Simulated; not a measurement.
**Zr: response to strain**

Zr is deformed so: equal xx and yy strain of -2 %. What stress and forces result, by LAPW, PAW and all-electron datasets made for the crystal?

Computed with an electronic-structure code (DFT PBEsol, scalar-relativistic, unless a step's input says otherwise).

## 1. Starting point

Symmetry: Im-3m, No. 229, cubic system. The conventional cell has a = 3.620 Å, b = 3.620 Å, c = 3.620 Å, α = 90.00°, β = 90.00°, γ = 90.00°. Zr (site symmetry m-3m) has 8 Zr at 3.14 Å as nearest neighbours.

As a file:

```cif
data_structure
_symmetry_space_group_name_H-M 'P 1'
_symmetry_Int_Tables_number 1
_cell_length_a 3.1350
_cell_length_b 3.1350
_cell_length_c 3.1350
_cell_angle_alpha 109.471
_cell_angle_beta 109.471
_cell_angle_gamma 109.471
_cell_volume 23.72
loop_
_atom_site_label
_atom_site_type_symbol
_atom_site_fract_x
_atom_site_fract_y
_atom_site_fract_z
_atom_site_occupancy
Zr1 Zr 0.00000 0.00000 0.00000 1
```

## 2. After the deformation

Space group Im-3m before, I4/mmm after.

## 3. LAPW, all electrons

input.yaml

```yaml
crystal:
  lattice:
    - [-1.7738, 1.7738, 1.81]
    - [1.7738, -1.7738, 1.81]
    - [1.7738, 1.7738, -1.81]
  atoms:
    - { symbol: Zr, position: [0.0, 0.0, 0.0] }
kpoints:
  mp_grid: { grid: [14, 14, 14] }
  band_path:
    path:
      - [0.0, 0.0, 0.0]
      - [0.0, 0.0, 0.5]
      - [0.25, 0.25, 0.25]
      - [0.0, 0.5, 0.0]
      - [0.0, 0.0, 0.0]
      - [0.5, 0.5, -0.5]
      - [0.4901, 0.5099, -0.4901]
      - [-0.4901, 0.4901, 0.4901]
      - [0.0, 0.0, 0.0]
    npoints: 5
scf:
  occupations: { method: fermi_dirac, width: 0.08 }
hamiltonian:
  xc: pbesol
  pseudopotentials: { kind: all_electron, lapw: { basis_error: 0.0005 } }
output:
  forces: true
  stress: true
  eigenvalues: true
```

Run with:

```
> dft run input.yaml --threads 1 --pin off --max-ram 3072MiB --backend cpu --events-out ev --progress --plain --runs-dir out
```

Log (excerpt; [...] marks lines left out):

```text
LAPW: plane waves up to 7.186 Å⁻¹, error target 5.0e-4 eV per atom; small_component_spin mean_spin; Zr in spheres of 1.547 Å, 28 of its electrons in bands, Dirac shells []
[...]
Pseudopotentials: kind: all_electron
Pseudopotential: Zr, LAPW, valence charge 28, Koelling and Harmon's equation, gaussian nucleus
Functional definition: PBEsol
[...]
Crystal: 1 atoms, lattice volume = 22.780 Å³
Basis set: ecut = 196.71993728248805 eV, 141 PW (Γ), exchange–correlation at level 2
Bands: 18, of which v1, the nominal top of the filled ones, is band 14 counted from 1 (13 counted from 0)
Symmetry: 16 space group operations
Space group: I4/mmm (ITA 139), of the structure as read, at distance tolerance 2.8e-5 Å
k-points: 244 of 2744
[...]
SCF iter   1: F=—  HF=-97871.942245 eV  |F-HF|=—  |Δ(HF+E_count)|=         —  Δρ=1.37e-2  dr2=3.74e-2  ethr=1.32e-4  ⟨swp⟩=3.0  Hψ=28440  notcnv=0
[...]
the basis was enlarged: its passes take 170.1 KiB over the memory plan, 1 of 1 planned eigensolver slots
[...]
SCF iter   7: F=-97871.870806 eV  HF=-97871.870806 eV  |F-HF|=1.79e-9  |Δ(HF+E_count)|=   6.30e-8  Δρ=8.79e-6  dr2=1.09e-8  ethr=5.71e-9  ⟨swp⟩=2.0  Hψ=13078  notcnv=0
[...]
NSCF: frozen V_eff on 41 k-points
SCF converged after 7 iterations
Free energy (F): -97871.870806 eV
[...]
E sigma→0 (E₀):  -97871.851802 eV
Entropy (-TS):   -0.038008 eV (-38.008 meV/atom)
Fermi energy:    15.745740 eV
[...]
--- Forces (eV/Å), atoms counted from 1 ---
  atom   1  Zr     0.00000000     0.00000000     0.00000000
[...]
--- Stress (GPa, compression-positive) ---
       -3.684653       0.000000       0.000000
        0.000000      -3.684653       0.000000
        0.000000       0.000000      -3.482345
  P = ⅓ Tr σ = -3.6172 GPa (-36.172 kbar)
--- Band table (eV; the first three rows and the last of 244) ---
  k-point 0: bands = ["-295.1046", "-295.1046", "-295.1038", "-152.5295", "-152.5294", "-152.5272", "-152.5260", "-152.5260", "-32.5902", "-10.0958", "-10.0946", "-10.0946", "10.3321", "16.8104", "16.8104", "17.0098", "19.2807", "19.5515"]
[...]
```

It took 14 s on 1 thread of Arm Neoverse V2, shared host; peak memory 0.39 GiB.

This run gives: pressure -3.62 GPa; no gap.

## 4. PAW on the default files

input.yaml

```yaml
crystal:
  lattice:
    - [-1.7738, 1.7738, 1.81]
    - [1.7738, -1.7738, 1.81]
    - [1.7738, 1.7738, -1.81]
  atoms:
    - { symbol: Zr, position: [0.0, 0.0, 0.0] }
kpoints:
  mp_grid: { grid: [14, 14, 14] }
scf:
  occupations: { method: fermi_dirac, width: 0.08 }
hamiltonian:
  xc: pbesol
  pseudopotentials: { kind: paw }
output:
  forces: true
  stress: true
  eigenvalues: true
  efg: { contact_densities: true }
  write_density: true
  write_potential: true
  elf: true
  volumetric_format: npy
```

Run with:

```
> dft run input.yaml --threads 1 --pin off --max-ram 3072MiB --backend cpu --events-out ev --progress --plain --runs-dir out
```

Log:

```text
Zr: output.efg is read without spin–orbit coupling, which moves field gradients at and beside such atoms by some per cent and up to a factor of two; PAW files take it under magnetization.noncollinear and magnetization.spin_orbit
Engine: dft
Pseudopotentials: kind: paw
Pseudopotential: Zr, paw, valence charge 12, recommended cutoff 420 eV (normal)
[... 1 set-up line as earlier in the session ...]
  exchange = pbesol_x
  correlation = pbesol_c
Crystal: 1 atoms, lattice volume = 22.780 Å³
Basis set: ecut = 420 eV, 431 PW (Γ), exchange–correlation on 48×48×48 points (8 copies of the dense FFT grid, shifted against one another)
Bands: 10, of which v1, the nominal top of the filled ones, is band 6 counted from 1 (5 counted from 0)
[... 2 set-up lines as earlier in the session ...]
k-points: 244 of 2744
Non-local potential: Zr, projectors of the file, l = 0: 3, l = 1: 2, l = 2: 2, l = 3: 2
PAW form: soft (Blöchl's): semilocal exchange-correlation on the pseudo side does not see the compensation charge
PAW frozen core: Zr, regenerated for the run's functional, and the local potential with it (the file was generated under x = pbe(κ = 0.804, μ = 0.2195149727645171), c = pbe(β = 0.06672455060314922))
PAW one-centre angular grid: Zr, 590 points (default); XC on 64 Gauss nodes
Initial density: superposition of atomic densities (neutral atoms: chi_scale 0, normalization atom), corrected by the library's trained network
Initial wavefunctions: pseudopotential atomic-orbital guess
Functional: x = pbesol(κ = 0.804, μ = 0.12345679012345678), c = pbesol(β = 0.046)
SCF iter   1: F=—  HF=-4128.578415 eV  |F-HF|=—  |Δ(HF+E_count)|=         —  Δρ=2.97e-3  dr2=1.03e-3  ethr=1.77e-3  ⟨swp⟩=5.0  Hψ=13768  notcnv=0
preconditioner: auto → none  [metal: Δε(μ)=0.024 eV  Ē_g=5.033 eV  σ=0.080 eV  W_gap=0.07  n_scr=0 (ndim 8)  ℏωp=15.6 eV  f_vac=0.000  D(μ)=1.76/eV (n_scr^D=18)]
SCF iter   2: F=—  HF=-4128.577972 eV  |F-HF|=—  |Δ(HF+E_count)|=   4.43e-4  Δρ=1.36e-3  dr2=1.93e-4  ethr=8.57e-6  ⟨swp⟩=2.2  Hψ=5503  notcnv=0
SCF iter   3: F=—  HF=-4128.577996 eV  |F-HF|=—  |Δ(HF+E_count)|=   2.39e-5  Δρ=1.44e-4  dr2=2.42e-6  ethr=1.61e-6  ⟨swp⟩=1.0  Hψ=2440  notcnv=0
SCF iter   4: F=—  HF=-4128.577996 eV  |F-HF|=—  |Δ(HF+E_count)|=   4.16e-7  Δρ=1.56e-5  dr2=2.45e-8  ethr=2.02e-8  ⟨swp⟩=1.0  Hψ=2487  notcnv=0
iter 5 did not close the SCF: its close was put off for the readings that it lacked (scf_convergence_deferred on its scf_iter line)
SCF iter   5: F=-4128.577996 eV  HF=-4128.577996 eV  |F-HF|=3.14e-10  |Δ(HF+E_count)|=   3.42e-9  Δρ=3.04e-6  dr2=7.82e-10  ethr=2.04e-10  ⟨swp⟩=2.3  Hψ=3634  notcnv=0
SCF iter   6: F=-4128.577996 eV  HF=-4128.577996 eV  |F-HF|=1.27e-11  |Δ(HF+E_count)|=  1.70e-10  Δρ=3.19e-7  dr2=2.09e-11  ethr=6.52e-12  ⟨swp⟩=4.1  Hψ=11565  notcnv=0
SCF 1 converged in 6 iterations: F = -4128.577996 eV  dr2 = 2.09e-11
SCF converged after 6 iterations
Free energy (F): -4128.577996 eV
Harris-Foulkes:  -4128.577996 eV  (|F-HF|=1.27e-11)
Internal energy: -4128.539993 eV  (E = F + TS)
E sigma→0 (E₀):  -4128.558994 eV
Entropy (-TS):   -0.038002 eV (-38.002 meV/atom)
Fermi energy:    13.939087 eV
--- Per-component energies (eV) ---
  E_band       = -92.697836
  E_kinetic    = 333.103598
  E_local      = -618.498102  (includes V_loc(G=0)·N_el)
  E_nonlocal   = 82.660559
  E_hartree    = 191.032972
  E_xc         = -160.222591
  E_vxc        = -190.051845  (∫ρ·V_xc dr)
  E_paw        = -2900.373324  (= ΣΔE_a)
  E_vpaw       = -81.977897  (= ΣTr[D̂ρ^β])
  E_aug_tail   = 0.000024  (compensation charges beyond the density's cutoff)
  E_ewald      = -1056.408849
  E_core_change = 0.165720  (= ΣΔE_core)
  E_smearing   = -0.038002  (= −TS)
  E_closure    = 0.000000  (closes the sum)
  Σ components = -4128.577996   (vs F -4128.577996, Δ=0.00e0)
--- Forces (eV/Å), atoms counted from 1 ---
  atom   1  Zr     0.00000000    -0.00000000    -0.00000000
  max |Σ_I F_I| component: 1.23e-32 eV/Å
--- Stress (GPa, compression-positive) ---
       -3.710503      -0.000000       0.000000
       -0.000000      -3.710503       0.000000
        0.000000      -0.000000      -3.508105
  P = ⅓ Tr σ = -3.6430 GPa (-36.430 kbar)
--- PAW observables at the nuclei: V_zz in 10²¹ V/m², potentials from the cell's mean, atoms counted from 1 ---
  atom   1  Zr V_zz =    -0.111459   η = 0.0000   by run symmetry: allowed
            electrostatic potential = -5928.697648 V   contact ρ = 489728.107701 e/Å³
--- Band table (eV; the first three rows and the last of 244) ---
  k-point 0: bands = ["-34.3980", "-11.9032", "-11.9019", "-11.9019", "8.5255", "15.0038", "15.0038", "15.2032", "17.4738", "17.7446"]
  k-point 1: bands = ["-34.3898", "-11.9576", "-11.9206", "-11.9029", "8.7066", "14.8778", "15.1541", "15.1789", "17.4809", "17.5578"]
  k-point 2: bands = ["-34.3665", "-12.1109", "-11.9693", "-11.9058", "9.2165", "14.5499", "14.9440", "15.6946", "17.2663", "17.5172"]
  k-point 243: bands = ["-34.1123", "-12.6471", "-12.6043", "-12.6043", "11.2906", "11.3420", "19.7014", "19.7641", "19.7641", "21.2000"]
```

Wall time 4.3 s (1 thread of Arm Neoverse V2, shared host); peak memory 0.39 GiB.

In short: pressure -3.64 GPa; no gap; Vzz Zr -0.11 (η = 0.00) (10²¹ V/m²).

The fields are shown in the conventional cell of this run's space group, carried over from its grid by interpolation.

Density in a lattice plane of the grid's cell (edges 3.55 and 3.62 Å, at 0.000 of the third edge), which holds Zr.

Values in e/Å³, 12 rows by 12 columns:
```
3.82 3.83 2.50 0.85 0.25 0.17 0.15 0.17 0.25 0.85 2.51 3.83
3.03 2.44 1.24 0.46 0.21 0.16 0.16 0.16 0.21 0.46 1.24 2.44
1.00 0.79 0.44 0.25 0.18 0.16 0.16 0.16 0.18 0.25 0.44 0.79
0.25 0.23 0.20 0.17 0.16 0.16 0.16 0.16 0.16 0.17 0.20 0.23
0.17 0.16 0.16 0.16 0.16 0.15 0.15 0.15 0.16 0.16 0.16 0.16
0.15 0.15 0.15 0.15 0.15 0.15 0.15 0.15 0.15 0.15 0.15 0.15
0.17 0.16 0.16 0.16 0.16 0.15 0.15 0.15 0.16 0.16 0.16 0.16
0.25 0.23 0.20 0.17 0.16 0.16 0.16 0.16 0.16 0.17 0.20 0.23
1.00 0.79 0.44 0.25 0.18 0.16 0.16 0.16 0.18 0.25 0.44 0.79
3.03 2.44 1.24 0.46 0.21 0.16 0.16 0.16 0.21 0.46 1.24 2.44
3.82 3.83 2.51 0.85 0.25 0.17 0.15 0.17 0.25 0.85 2.50 3.83
2.73 3.81 3.13 1.09 0.27 0.17 0.15 0.17 0.27 1.09 3.13 3.81
```
Columns run along the first of these edges and rows up along the second, over one cell in 12 and 12 even steps from the bottom left corner. Atoms in the plane (fractional): Zr at (0.00, 0.00).

ELF in the same plane.

Values, 12 rows by 12 columns:
```
0.43 0.66 0.79 0.46 0.15 0.28 0.43 0.28 0.15 0.46 0.79 0.66
0.79 0.79 0.64 0.28 0.18 0.38 0.51 0.38 0.18 0.28 0.64 0.79
0.50 0.43 0.27 0.20 0.30 0.47 0.55 0.47 0.30 0.20 0.27 0.43
0.14 0.15 0.18 0.30 0.44 0.50 0.51 0.50 0.44 0.30 0.18 0.15
0.27 0.30 0.39 0.47 0.49 0.46 0.43 0.46 0.49 0.47 0.39 0.30
0.43 0.46 0.52 0.54 0.50 0.43 0.39 0.43 0.50 0.54 0.52 0.46
0.27 0.30 0.39 0.47 0.49 0.46 0.43 0.46 0.49 0.47 0.39 0.30
0.14 0.15 0.18 0.30 0.44 0.50 0.51 0.50 0.44 0.30 0.18 0.15
0.50 0.43 0.27 0.20 0.30 0.47 0.55 0.47 0.30 0.20 0.27 0.43
0.79 0.79 0.64 0.28 0.18 0.38 0.51 0.38 0.18 0.28 0.64 0.79
0.43 0.66 0.79 0.46 0.15 0.28 0.43 0.28 0.15 0.46 0.79 0.66
0.00 0.42 0.79 0.53 0.15 0.25 0.39 0.25 0.15 0.53 0.79 0.42
```
Columns run along the first of these edges and rows up along the second, over one cell in 12 and 12 even steps from the bottom left corner. Atoms in the plane (fractional): Zr at (0.00, 0.00).

Both are smooth fields of the valence electrons: close to the nuclei they are not physical.

Maxima of ELF outside the ion cores: 0.55 between the atoms, 1.9 Å from Zr.

## 5. Datasets made for this crystal

Changes to input.yaml since step 4:

```diff
@@ -13,3 +13,3 @@
   xc: pbesol
-  pseudopotentials: { kind: paw }
+  pseudopotentials: { kind: all_electron, datasets: crystal }
 output:
@@ -19,5 +19 @@
   efg: { contact_densities: true }
-  write_density: true
-  write_potential: true
-  elf: true
-  volumetric_format: npy
```

Run with:

```
> dft run input.yaml --threads 1 --pin off --max-ram 3072MiB --backend cpu --events-out ev --progress --plain --runs-dir out
```

Log (excerpt; [...] marks lines left out):

```text
[...]
band count auto-derived: 11 (N_el = 12.0; filled up to band 6; 10 by the electrons, moments and atoms)
Zr: output.efg is read without spin–orbit coupling, which moves field gradients at and beside such atoms by some per cent and up to a factor of two; PAW files take it under magnetization.noncollinear and magnetization.spin_orbit
[...]
[... 1 set-up line as earlier in the session ...]
Pseudopotential: Zr, paw, valence charge 12, recommended cutoff 240 eV (normal), Koelling and Harmon's equation, gaussian nucleus
[... 1 set-up line as earlier in the session ...]
[...]
Crystal: 1 atoms, lattice volume = 22.780 Å³
Basis set: ecut = 240 eV, 201 PW (Γ), exchange–correlation on 32×32×32 points (8 copies of the dense FFT grid, shifted against one another)
Bands: 11, of which v1, the nominal top of the filled ones, is band 6 counted from 1 (5 counted from 0)
[... 1 set-up line as earlier in the session ...]
[...]
In the spheres:  the bands' charges fall short by 4.2e-7 e at most (sound up to 1e-3)
Fermi energy:    15.745787 eV
[...]
  The terms above E_closure are by the made datasets' own strengths, without shells solved beside the bands.
--- Forces (eV/Å), atoms counted from 1 ---
  atom   1  Zr     0.00000000     0.00000000    -0.00000000
[...]
--- Stress (GPa, compression-positive) ---
       -3.683730       0.000000      -0.000000
        0.000000      -3.683730       0.000000
        0.000000       0.000000      -3.481229
  P = ⅓ Tr σ = -3.6162 GPa (-36.162 kbar)
--- PAW observables at the nuclei: V_zz in 10²¹ V/m², potentials from the cell's mean, atoms counted from 1 ---
  atom   1  Zr V_zz =    -0.110159   η = 0.0000   by run symmetry: allowed
            electrostatic potential = -5926.818591 V   contact ρ = 489790.387894 e/Å³
--- Band table (eV; the first three rows and the last of 244) ---
  k-point 0: bands = ["-32.5900", "-10.0956", "-10.0944", "-10.0944", "10.3321", "16.8105", "16.8105", "17.0099", "19.2808"]
[...]
```

Wall time 6.8 s (1 thread of Arm Neoverse V2, shared host); peak memory 0.38 GiB.

In short: pressure -3.62 GPa; no gap; Vzz Zr -0.11 (η = 0.00) (10²¹ V/m²).

## 6. Side by side

Stress (GPa, compression positive):

```tsv
method	xx	yy	zz	yz	xz	xy
LAPW	-3.68	-3.68	-3.48	0.00	0.00	0.00
PAW	-3.71	-3.71	-3.51	0.00	0.00	0.00
crystal datasets	-3.68	-3.68	-3.48	0.00	0.00	0.00
```

| method | pressure (GPa) | Vzz Zr (10²¹ V/m²) | SCF cycles, all passes |
| --- | --- | --- | --- |
| LAPW | -3.62 | – | 7 |
| PAW | -3.64 | -0.11 | 6 |
| crystal datasets | -3.62 | -0.11 | 6 |

## 7. Outcome

| quantity | value |
| --- | --- |
| pressure | LAPW -3.62, PAW -3.64, crystal datasets -3.62 GPa |
| largest shear or deviatoric stress (LAPW) | 0.13 GPa |

In words: The largest part of the stress beyond the pressure is 0.13 GPa in size, in the zz component. No run of the undeformed cell stands beside it, so the pressure holds what the given cell had before the change. PAW: stress within 0.03 GPa of LAPW. Crystal datasets: stress within 0.01 GPa of LAPW.
